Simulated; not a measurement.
Geometry optimisation, DFT PBEsol, scalar-relativistic, plane waves, PAW.

input.yaml

```yaml
crystal:
  lattice:
    - [-3.081, -5.336449, 0.0]
    - [4.6215, -2.668224, 0.0]
    - [0.0, 0.0, 5.031]
  atoms:
    - { symbol: Al, position: [0.5, 0.3333333, 0.0] }
    - { symbol: Al, position: [0.5, 0.6666667, 0.5] }
    - { symbol: "N", position: [0.5, 0.3333333, 0.382] }
    - { symbol: "N", position: [0.5, 0.6666667, 0.882] }
    - { symbol: Al, position: [0.25, 0.8333333, 0.0] }
    - { symbol: Al, position: [0.25, 0.1666667, 0.5] }
    - { symbol: "N", position: [0.25, 0.8333333, 0.382] }
    - { symbol: "N", position: [0.25, 0.1666667, 0.882] }
    - { symbol: Al, position: [0.0, 0.3333333, 0.0] }
    - { symbol: Al, position: [0.0, 0.6666667, 0.5] }
    - { symbol: "N", position: [0.0, 0.3333333, 0.382] }
    - { symbol: "N", position: [0.0, 0.6666667, 0.882] }
    - { symbol: Al, position: [0.75, 0.8333333, 0.0] }
    - { symbol: Al, position: [0.75, 0.1666667, 0.5] }
    - { symbol: "N", position: [0.75, 0.8333333, 0.382] }
    - { symbol: "N", position: [0.75, 0.1666667, 0.882] }
    - { symbol: B, position: [0.7575471, 0.5098371, 0.1919649] }
basis:
  ecutwfc: 420.0
kpoints:
  mp_grid: { grid: [2, 3, 3] }
hamiltonian:
  xc: pbesol
  pseudopotentials: { kind: paw, paw: { folder: soft_1 } }
scf:
  occupations: { method: fermi_dirac, width: 0.05 }
  lower_state_search: "off"
relax:
  f_tol: 0.08
  max_steps: 25
  adjacent_minimum: "off"
```

Run as:

```bash
$ dft run input.yaml --threads 1 --pin off --max-ram 3072MiB --backend cpu --events-out ev --progress --plain --runs-dir out
```

Q: Where does it end, and by what steps?

A: The run converged. Limits of this set-up: coarse k mesh, odd electron count without spin, PAW files made for another functional. After 7 steps the energy has fallen by 2.734 eV; B17 moved furthest, 0.46 Å.

| step | energy less start (eV) | largest force component (eV/Å) | accepted |
| --- | --- | --- | --- |
| 0 | 0.0000 | 3.582 | yes |
| 1 | -0.9737 | 3.473 | yes |
| 2 | -2.0713 | 1.730 | yes |
| 3 | -2.5899 | 0.931 | yes |
| 4 | -2.6683 | 0.850 | yes |
| 5 | -2.7195 | 0.343 | yes |
| 6 | -2.7319 | 0.101 | yes |
| 7 | -2.7336 | 0.038 | yes |

```xyz
17
Lattice="-3.0810 -5.3364 0.0000 4.6215 -2.6682 0.0000 0.0000 0.0000 5.0310" Properties=species:S:1:pos:R:3
Al 0.005 -3.677 0.033
Al 1.507 -4.354 2.515
N 0.027 -3.358 1.924
N 1.586 -4.428 4.342
Al 3.132 -3.650 -0.031
Al 0.076 -1.656 2.572
N 3.097 -3.634 1.841
N 0.079 -1.800 4.437
Al 1.622 -0.834 -0.101
Al 3.079 -2.000 2.596
N 1.685 -0.827 1.936
N 3.070 -1.921 4.370
Al 1.411 -6.185 -0.104
Al -1.554 -4.277 2.516
N 1.373 -6.204 1.882
N -1.633 -4.366 4.355
B -0.053 -5.596 1.380
```

The run took 58 s on 1 thread of Arm Neoverse V1 (shared host), peak memory 0.35 GiB.
